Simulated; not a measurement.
# HfSi: a test of stability by relaxation, part 2 of 2

The task, for HfSi: disturb the structure and relax it again.

DFT PBE, scalar-relativistic, plane waves, PAW. The steps go on from the part before.

**5. Relaxation of the disturbed structure**

Contents of input.yaml:

```yaml
crystal:
  lattice:
    - [6.0736015582, -1.1775286111, 0.4689259926]
    - [-0.6479329098, 4.4081226747, 0.0965326847]
    - [0.3568219142, 0.1334943934, 5.0263242844]
  atoms:
    - { symbol: Hf, position: [0.1760521401, 0.2509726648, 0.1263095431] }
    - { symbol: Hf, position: [0.3252075269, 0.7468865418, 0.6276784882] }
    - { symbol: Hf, position: [0.6737334056, 0.2512539532, 0.3728686955] }
    - { symbol: Hf, position: [0.8249354352, 0.7529906183, 0.8715760835] }
    - { symbol: Si, position: [0.040329969, 0.2499272977, 0.6437436013] }
    - { symbol: Si, position: [0.4571221647, 0.7514193977, 0.1386121898] }
    - { symbol: Si, position: [0.5450987375, 0.2460868281, 0.8595849439] }
    - { symbol: Si, position: [0.9575206211, 0.7504626982, 0.3596264546] }
basis:
  ecutwfc: 420
kpoints:
  mp_grid: { grid: [6, 10, 6] }
hamiltonian:
  xc: pbe
scf:
  occupations: { method: gaussian, width: 0.15 }
output:
  forces: true
  stress: true
  eigenvalues: true
relax:
  adjacent_minimum: "off"
  f_tol: 0.01
  max_steps: 80
```

Run with:

```
dft run input.yaml --threads 2 --pin off --max-ram 5120MiB --backend cpu --events-out ev --progress --plain --runs-dir out
```

Standard output:

```text
Warning: output.stress: scf.convergence.dr2_threshold = 1e-7 eV (the SCF's general default) is looser than the 8e-10 eV advised for a printed stress (1e-10 eV for each atom of the cell: 8). What an SCF threshold leaves in a stress goes as its square root, and in the free energy as the threshold itself, and one threshold admits the most on a small cell: of the crystals measured, under no hybrid functional and no lock of the moments, on runs that ended without the residual-converged pass, on stresses that held no estimate of that error, the worst erred by over 100 MPa in a component at 1e-7 eV an atom and by under 5 at 1e-10. Every solve of this run answers to scf.convergence.dr2_threshold, and the tensor of one is reported: a single SCF on the reported geometry and on this run's grids (its basis.xc_grid and basis.ecutrho_ratio typed), with scf.convergence.dr2_threshold at 8e-10 eV or tighter, prints it and tightens no other solve. Else set scf.convergence.dr2_threshold to 8e-10 eV or tighter. The threshold is an SCF's pass mark: one that does not reach it within its budget of iterations ends unconverged, or closes short of it on a stop that the run arms, and scf.convergence.dr2_threshold's page says what that costs each kind of run
Warning: RAYON_NUM_THREADS=2 ignored (pool sized by the plan → 2); use --threads N
Engine: dft, aarch64-unknown-linux-gnu
Pseudopotentials: kind: paw
Pseudopotential: Hf, paw, valence charge 26, recommended cutoff 420 eV (normal), Hf.paw
Pseudopotential: Si, paw, valence charge 4, recommended cutoff 420 eV (normal), Si.paw
Functional definition: PBE
  parameter kappa = 0.804
  parameter beta = 0.06672455060314922
  exchange = pbe_x(kappa = kappa, mu = beta*pi^2/3)
  correlation = pbe_c(beta = beta)
Crystal: 8 atoms, lattice volume = 129.839 Å³
Basis set: ecut = 420 eV, 2559 PW (Γ), exchange–correlation on 90×60×72 points (8 copies of the dense FFT grid, shifted against one another)
Bands: 72, of which v1, the nominal top of the filled ones, is band 60 counted from 1 (59 counted from 0)
Symmetry: 1 space group operations
Space group: P1 (ITA 1), of the structure as read, at distance tolerance 5.1e-5 Å
k-points: 184 of 360 (time reversal used)
Non-local potential: Hf, projectors of the file, l = 0: 3, l = 1: 2, l = 2: 2, l = 3: 3
Non-local potential: Si, projectors of the file, l = 0: 2, l = 1: 2, l = 2: 2
PAW form: soft (Blöchl's): semilocal exchange-correlation on the pseudo side does not see the compensation charge
PAW one-centre angular grid: Hf, 590 points (default); XC on 64 Gauss nodes
PAW one-centre angular grid: Si, 110 points (default); XC on 64 Gauss nodes
Initial density: superposition of atomic densities (neutral atoms: chi_scale 0, normalization atom), corrected by the library's trained network
Initial wavefunctions: pseudopotential atomic-orbital guess
Functional: x = pbe(κ = 0.804, μ = 0.2195149727645171), c = pbe(β = 0.06672455060314922)
SCF iter   1: F=—  HF=-65426.394176 eV  |F-HF|=—  |Δ(HF+E_count)|=         —  Δρ=4.97e-3  dr2=2.81e-2  ethr=1.77e-3  ⟨swp⟩=5.7  Hψ=46393  notcnv=0
preconditioner: auto → Kerker (q_TF=auto, 2.693 Å⁻¹)  [metal: Δε(μ)=0.007 eV  Ē_g=15.834 eV  σ=0.150 eV  W_gap=0.03  n_scr=42 (ndim 8)  ℏωp=34.5 eV  f_vac=0.000  D(μ)=4.80/eV (n_scr^D=36)]
SCF iter   2: F=—  HF=-65426.391050 eV  |F-HF|=—  |Δ(HF+E_count)|=   3.13e-3  Δρ=3.07e-3  dr2=1.11e-2  ethr=2.34e-5  ⟨swp⟩=2.0  Hψ=15930  notcnv=0
SCF iter   3: F=—  HF=-65426.390154 eV  |F-HF|=—  |Δ(HF+E_count)|=   8.97e-4  Δρ=7.45e-4  dr2=7.77e-4  ethr=9.21e-6  ⟨swp⟩=2.2  Hψ=23200  notcnv=0
SCF iter   4: F=—  HF=-65426.389226 eV  |F-HF|=—  |Δ(HF+E_count)|=   9.27e-4  Δρ=3.50e-4  dr2=1.52e-4  ethr=6.48e-7  ⟨swp⟩=2.0  Hψ=23209  notcnv=0
SCF iter   5: F=—  HF=-65426.389216 eV  |F-HF|=—  |Δ(HF+E_count)|=   1.07e-5  Δρ=1.15e-4  dr2=1.74e-5  ethr=1.26e-7  ⟨swp⟩=2.0  Hψ=23177  notcnv=0
SCF iter   6: F=—  HF=-65426.389206 eV  |F-HF|=—  |Δ(HF+E_count)|=   9.93e-6  Δρ=5.92e-5  dr2=6.23e-6  ethr=1.45e-8  ⟨swp⟩=2.0  Hψ=23586  notcnv=0
SCF iter   7: F=-65426.389199 eV  HF=-65426.389200 eV  |F-HF|=4.49e-7  |Δ(HF+E_count)|=   5.89e-6  Δρ=2.24e-5  dr2=9.25e-7  ethr=2.08e-9  ⟨swp⟩=10.0  Hψ=66475  notcnv=0
SCF 1 converged in 7 iterations: F = -65426.389199 eV  dr2 = 9.25e-7
relax step   1: F+E_penalty+E_count = -65426.38919949 eV  Δ(F+E_penalty+E_count) = +0.000e0 eV  max|allowed force component| = 2.404e0 eV/Å  Δτ_max = 0.0000 Å  (7 SCF iters, dr2 threshold 2.50e-6 eV, accepted)
Initial density: handed on by an earlier stage of this run
Initial wavefunctions: those handed on with the density
iter 1 solved again at ethr=1.04e-3 eV; its pass at ethr=3.10e-3 eV (dr2=1.24e0 eV) is discarded
SCF iter   1: F=—  HF=-65427.808546 eV  |F-HF|=—  |Δ(HF+E_count)|=         —  Δρ=2.36e-2  dr2=1.25e0  ethr=1.04e-3  ⟨swp⟩=1.0  Hψ=53049  notcnv=0  defer=709
preconditioner: auto → Kerker (q_TF=auto, 2.693 Å⁻¹)  [metal: Δε(μ)=0.002 eV  Ē_g=15.860 eV  σ=0.150 eV  W_gap=0.01  n_scr=42 (ndim 8)  ℏωp=34.5 eV  f_vac=0.000  D(μ)=5.44/eV (n_scr^D=42)]
SCF iter   2: F=—  HF=-65427.608266 eV  |F-HF|=—  |Δ(HF+E_count)|=   2.00e-1  Δρ=1.38e-2  dr2=5.28e-1  ethr=1.04e-3  ⟨swp⟩=2.0  Hψ=13355  notcnv=0  defer=709
SCF iter   3: F=—  HF=-65427.469936 eV  |F-HF|=—  |Δ(HF+E_count)|=   1.38e-1  Δρ=2.20e-3  dr2=1.11e-2  ethr=4.40e-4  ⟨swp⟩=2.0  Hψ=16646  notcnv=0  defer=709
SCF iter   4: F=—  HF=-65427.470306 eV  |F-HF|=—  |Δ(HF+E_count)|=   3.71e-4  Δρ=1.38e-3  dr2=3.95e-3  ethr=9.26e-6  ⟨swp⟩=2.0  Hψ=24885  notcnv=0  defer=811
SCF iter   5: F=—  HF=-65427.466656 eV  |F-HF|=—  |Δ(HF+E_count)|=   3.65e-3  Δρ=4.41e-4  dr2=4.90e-4  ethr=3.29e-6  ⟨swp⟩=2.3  Hψ=23695  notcnv=0  defer=811
SCF iter   6: F=—  HF=-65427.466535 eV  |F-HF|=—  |Δ(HF+E_count)|=   1.21e-4  Δρ=1.30e-4  dr2=3.66e-5  ethr=4.08e-7  ⟨swp⟩=2.0  Hψ=20494  notcnv=0  defer=811
SCF iter   7: F=-65427.466492 eV  HF=-65427.466539 eV  |F-HF|=4.70e-5  |Δ(HF+E_count)|=   4.51e-6  Δρ=8.80e-5  dr2=1.15e-5  ethr=3.05e-8  ⟨swp⟩=11.1  Hψ=64520  notcnv=0
SCF 2 converged in 7 iterations: F = -65427.466492 eV  dr2 = 1.15e-5
relax step   2: F+E_penalty+E_count = -65427.46649236 eV  Δ(F+E_penalty+E_count) = -1.077e0 eV  max|allowed force component| = 9.515e-1 eV/Å  Δτ_max = 0.1960 Å  (7 SCF iters, dr2 threshold 1.00e-4 eV, accepted)
iter 1 solved again at ethr=4.17e-4 eV; its pass at ethr=3.10e-3 eV (dr2=5.00e-1 eV) is discarded
SCF iter   1: F=—  HF=-65428.371135 eV  |F-HF|=—  |Δ(HF+E_count)|=         —  Δρ=2.01e-2  dr2=5.05e-1  ethr=4.17e-4  ⟨swp⟩=1.0  Hψ=52334  notcnv=0  defer=847
preconditioner: auto → Kerker (q_TF=auto, 2.693 Å⁻¹)  [metal: Δε(μ)=0.011 eV  Ē_g=15.877 eV  σ=0.150 eV  W_gap=0.04  n_scr=42 (ndim 8)  ℏωp=34.5 eV  f_vac=0.000  D(μ)=4.20/eV (n_scr^D=32)]
SCF iter   2: F=—  HF=-65428.289643 eV  |F-HF|=—  |Δ(HF+E_count)|=   8.15e-2  Δρ=1.16e-2  dr2=2.14e-1  ethr=4.17e-4  ⟨swp⟩=1.0  Hψ=12335  notcnv=0  defer=847
SCF iter   3: F=—  HF=-65428.236749 eV  |F-HF|=—  |Δ(HF+E_count)|=   5.29e-2  Δρ=1.79e-3  dr2=4.64e-3  ethr=1.78e-4  ⟨swp⟩=2.4  Hψ=19739  notcnv=0  defer=847
SCF iter   4: F=—  HF=-65428.233257 eV  |F-HF|=—  |Δ(HF+E_count)|=   3.49e-3  Δρ=1.33e-3  dr2=2.16e-3  ethr=3.86e-6  ⟨swp⟩=2.0  Hψ=23984  notcnv=0  defer=890
SCF iter   5: F=—  HF=-65428.232485 eV  |F-HF|=—  |Δ(HF+E_count)|=   7.72e-4  Δρ=5.26e-4  dr2=4.30e-4  ethr=1.80e-6  ⟨swp⟩=2.0  Hψ=19239  notcnv=0  defer=905
SCF iter   6: F=—  HF=-65428.232373 eV  |F-HF|=—  |Δ(HF+E_count)|=   1.12e-4  Δρ=1.45e-4  dr2=4.18e-5  ethr=3.59e-7  ⟨swp⟩=2.0  Hψ=23163  notcnv=0  defer=905
SCF iter   7: F=-65428.232348 eV  HF=-65428.232355 eV  |F-HF|=6.45e-6  |Δ(HF+E_count)|=   1.86e-5  Δρ=7.37e-5  dr2=1.01e-5  ethr=3.48e-8  ⟨swp⟩=11.2  Hψ=64783  notcnv=0
SCF 3 converged in 7 iterations: F = -65428.232348 eV  dr2 = 1.01e-5
relax step   3: F+E_penalty+E_count = -65428.23234829 eV  Δ(F+E_penalty+E_count) = -7.659e-1 eV  max|allowed force component| = 1.131e0 eV/Å  Δτ_max = 0.2000 Å  (7 SCF iters, dr2 threshold 5.66e-5 eV, accepted)
[... 10 lines left out ...]
relax step   4: F+E_penalty+E_count = -65428.78756607 eV  Δ(F+E_penalty+E_count) = -5.552e-1 eV  max|allowed force component| = 6.651e-1 eV/Å  Δτ_max = 0.1952 Å  (7 SCF iters, dr2 threshold 1.00e-4 eV, accepted)
[... 8 lines left out ...]
relax step   5: F+E_penalty+E_count = -65428.87659010 eV  Δ(F+E_penalty+E_count) = -8.902e-2 eV  max|allowed force component| = 1.600e-1 eV/Å  Δτ_max = 0.0559 Å  (6 SCF iters, dr2 threshold 1.00e-4 eV, accepted)
[... 7 lines left out ...]
relax step   6: F+E_penalty+E_count = -65428.88114191 eV  Δ(F+E_penalty+E_count) = -4.552e-3 eV  max|allowed force component| = 6.858e-2 eV/Å  Δτ_max = 0.0188 Å  (5 SCF iters, dr2 threshold 1.60e-6 eV, accepted)
[... 7 lines left out ...]
relax step   7: F+E_penalty+E_count = -65428.88201594 eV  Δ(F+E_penalty+E_count) = -8.740e-4 eV  max|allowed force component| = 6.681e-3 eV/Å  Δτ_max = 0.0065 Å  (5 SCF iters, dr2 threshold 2.94e-7 eV, accepted)
iter 1 solved again at ethr=1.64e-10 eV; its pass at ethr=3.10e-3 eV (dr2=1.97e-7 eV) is discarded
SCF iter   1: F=—  HF=-65428.882025 eV  |F-HF|=—  |Δ(HF+E_count)|=         —  Δρ=1.09e-5  dr2=1.97e-7  ethr=1.64e-10  ⟨swp⟩=1.0  Hψ=32016  notcnv=0
preconditioner: auto → Kerker (q_TF=auto, 2.693 Å⁻¹)  [metal: Δε(μ)=0.015 eV  Ē_g=15.956 eV  σ=0.150 eV  W_gap=0.05  n_scr=42 (ndim 8)  ℏωp=34.5 eV  f_vac=0.000  D(μ)=2.88/eV (n_scr^D=16)]
SCF iter   2: F=—  HF=-65428.882016 eV  |F-HF|=—  |Δ(HF+E_count)|=   8.83e-6  Δρ=6.64e-6  dr2=1.02e-7  ethr=1.64e-10  ⟨swp⟩=2.0  Hψ=23078  notcnv=0
SCF iter   3: F=-65428.882016 eV  HF=-65428.882016 eV  |F-HF|=2.55e-8  |Δ(HF+E_count)|=   7.28e-9  Δρ=4.35e-6  dr2=4.75e-8  ethr=8.33e-11  ⟨swp⟩=4.2  Hψ=41909  notcnv=0
SCF 8 converged in 3 iterations: F = -65428.882016 eV  dr2 = 4.75e-8
relax step   8: F+E_penalty+E_count = -65428.88201603 eV  Δ(F+E_penalty+E_count) = -8.825e-8 eV  max|allowed force component| = 6.679e-3 eV/Å  Δτ_max = 0.0000 Å  (3 SCF iters, accepted)
SCF converged after 3 iterations
Free energy (F): -65428.882016 eV
Harris-Foulkes:  -65428.882016 eV  (|F-HF|=2.55e-8)
Internal energy: -65428.849597 eV  (E = F + TS)
E sigma→0 (E₀):  -65428.865807 eV
Entropy (-TS):   -0.032419 eV (-4.052 meV/atom)
Fermi energy:    18.153698 eV
--- Per-component energies (eV) ---
  E_band       = 209.288540
  E_kinetic    = 1907.879344
  E_local      = -23280.817004  (includes V_loc(G=0)·N_el)
  E_nonlocal   = -4863.880837
  E_hartree    = 11030.247797
  E_xc         = -1441.525661
  E_vxc        = -1279.135025  (∫ρ·V_xc dr)
  E_paw        = -29769.754180  (= ΣΔE_a)
  E_vpaw       = 5664.746411  (= ΣTr[D̂ρ^β])
  E_aug_tail   = 0.000021  (compensation charges beyond the density's cutoff)
  E_ewald      = -19010.999078
  E_smearing   = -0.032419  (= −TS)
  E_closure    = 0.000000  (closes the sum)
  Σ components = -65428.882016   (vs F -65428.882016, Δ=0.00e0)
--- Forces (eV/Å), atoms counted from 1 ---
  atom   1  Hf    -0.00187446    -0.00596936    -0.00462506
  atom   2  Hf    -0.00048139    -0.00606464     0.00443294
  atom   3  Hf     0.00124237     0.00667946    -0.00537296
  atom   4  Hf     0.00143823     0.00516791     0.00458111
  atom   5  Si     0.00136146    -0.00064285     0.00268146
  atom   6  Si     0.00378166     0.00356581     0.00292627
  atom   7  Si    -0.00421628    -0.00300431    -0.00198114
  atom   8  Si    -0.00125545     0.00027300    -0.00263824
  max |Σ_I F_I| component: 5.03e-6 eV/Å
--- Stress (GPa, compression-positive) ---
       27.696504      12.169063      -6.998903
       12.169062      42.638307      -2.916931
       -6.998903      -2.916931      25.168576
  P = ⅓ Tr σ = 31.8345 GPa (318.345 kbar)
--- Band table (eV; the first three rows and the last of 184) ---
  k-point 0: bands = ["-43.1309", "-43.0893", "-43.0459", "-43.0316", "-12.2558", "-12.1413", "-12.1247", "-12.0873", "-12.0631", "-11.8803", "-11.8791", "-11.7986", "-11.7757", "-11.7172", "-11.6766", "-11.5194", "6.2381", "6.8697", "6.8796", "6.8845", "6.8885", "6.8973", "6.9010", "6.9076", "6.9108", "6.9166", "6.9265", "6.9299", "6.9394", "6.9420", "6.9483", "6.9494", "6.9557", "6.9613", "6.9670", "6.9702", "6.9759", "6.9821", "6.9839", "6.9910", "6.9929", "6.9972", "7.0034", "7.0043", "7.0372", "9.0225", "10.4861", "11.2357", "13.8928", "13.9840", "14.0033", "14.7005", "14.7984", "15.7791", "16.0559", "16.3071", "16.5032", "17.2853", "17.3090", "17.5955", "18.8509", "19.1187", "19.9519", "20.1734", "20.1916", "21.2627", "21.6287", "21.8089", "21.9736", "22.5684", "22.8544", "23.0897"]
  k-point 1: bands = ["-43.1295", "-43.0910", "-43.0454", "-43.0318", "-12.2485", "-12.1398", "-12.1113", "-12.0838", "-12.0433", "-11.9388", "-11.8437", "-11.8064", "-11.7764", "-11.7357", "-11.6734", "-11.5265", "6.4072", "6.8699", "6.8788", "6.8836", "6.8883", "6.8961", "6.9044", "6.9078", "6.9111", "6.9165", "6.9262", "6.9291", "6.9382", "6.9431", "6.9478", "6.9505", "6.9551", "6.9611", "6.9666", "6.9716", "6.9774", "6.9813", "6.9853", "6.9902", "6.9929", "6.9966", "7.0018", "7.0059", "7.0564", "8.8937", "10.7273", "11.3473", "13.1735", "13.9678", "14.2391", "14.5803", "15.0992", "15.5718", "16.0441", "16.3223", "16.4683", "17.3461", "17.4838", "17.7003", "18.4778", "19.0300", "19.4833", "19.9032", "20.1592", "20.7959", "21.0239", "21.6954", "22.4157", "22.7062", "23.0710", "23.1083"]
  k-point 2: bands = ["-43.1263", "-43.0947", "-43.0442", "-43.0324", "-12.2244", "-12.1403", "-12.0913", "-12.0821", "-12.0015", "-11.9641", "-11.8567", "-11.8264", "-11.7837", "-11.7694", "-11.6640", "-11.5404", "6.7462", "6.8698", "6.8752", "6.8815", "6.8873", "6.8956", "6.9068", "6.9102", "6.9160", "6.9189", "6.9252", "6.9278", "6.9381", "6.9423", "6.9465", "6.9535", "6.9536", "6.9599", "6.9676", "6.9734", "6.9806", "6.9822", "6.9871", "6.9889", "6.9923", "6.9950", "7.0018", "7.0064", "7.2334", "8.4928", "11.2315", "11.6256", "12.6859", "13.7277", "14.0460", "14.6517", "15.0434", "15.3299", "15.7431", "16.1219", "16.7050", "17.2068", "17.7657", "17.9614", "18.2999", "19.0254", "19.2721", "19.4168", "19.6757", "20.3295", "20.8200", "21.3242", "22.3026", "22.4728", "23.0512", "23.2799"]
  k-point 183: bands = ["-43.1240", "-43.0884", "-43.0519", "-43.0325", "-12.2142", "-12.2112", "-12.1752", "-12.1707", "-12.0354", "-11.9243", "-11.8880", "-11.7731", "-11.7176", "-11.7108", "-11.6561", "-11.5201", "6.8653", "6.8788", "6.8795", "6.8837", "6.8945", "6.8955", "6.9002", "6.9008", "6.9084", "6.9147", "6.9171", "6.9386", "6.9419", "6.9447", "6.9507", "6.9522", "6.9537", "6.9570", "6.9718", "6.9730", "6.9817", "6.9892", "6.9917", "6.9920", "6.9960", "6.9969", "7.0066", "7.0090", "8.5547", "8.8770", "9.9239", "11.2913", "13.2554", "13.2675", "13.6933", "13.9723", "15.3353", "15.5423", "16.0577", "16.2981", "16.6953", "17.0338", "17.4661", "17.6765", "18.9049", "19.1391", "19.2930", "19.9495", "20.4369", "20.6259", "21.3097", "21.8696", "21.8891", "22.1519", "22.3288", "22.5309"]
--- Relaxed structure (8 steps of the walk, 8 accepted, 0 SCFs on fresh bases) ---
  F+E_penalty+E_count = -65428.88201603 eV   max|allowed force component| = 6.679e-3 eV/Å
  atoms:
    - { symbol: Hf, position: [0.21399393147996273, 0.2454190350791812, 0.08029890656965907] }
    - { symbol: Hf, position: [0.283477281309006, 0.7945766516917083, 0.6484858335886755] }
    - { symbol: Hf, position: [0.7165062952311103, 0.20542701143517877, 0.35152390929227184] }
    - { symbol: Hf, position: [0.7860173567611675, 0.7545769073161119, 0.9196982889285704] }
    - { symbol: Si, position: [0.07601469646563894, 0.22222931960944528, 0.6100237129683757] }
    - { symbol: Si, position: [0.390594964122128, 0.8022998852877326, 0.14752538170397622] }
    - { symbol: Si, position: [0.6094186110187654, 0.19768568911917622, 0.8524699683564194] }
    - { symbol: Si, position: [0.9239768637122217, 0.7777855002614662, 0.3899739984920521] }
```

Wall time 12 min (2 threads of Arm Neoverse V2, shared host); peak memory 1.4 GiB.

The steps of the relaxation:

| step | energy from step 1 (eV/cell) | largest force component (eV/Å) |
| --- | --- | --- |
| 1 | 0.0000 | 2.4035 |
| 2 | -1.0773 | 0.9515 |
| 3 | -1.8431 | 1.1314 |
| 4 | -2.3984 | 0.6651 |
| 5 | -2.4874 | 0.1600 |
| 6 | -2.4919 | 0.0686 |
| 7 | -2.4928 | 0.0067 |
| 8 | -2.4928 | 0.0067 |

Step 1 is the start.

**6. Outcome**

This closing draws on all 2 parts.

| quantity | value |
| --- | --- |
| cost of the disturbance | 1101.9 meV/atom |
| end of the relaxation, from the reference | +790.3 meV/atom |
| final space group | P-1 (tolerance 0.05 Å; reference Pnma) |

In words: It ends 790.3 meV/atom above the reference, since the strained cell was held fixed. Spin-orbit coupling is left out for Hf.
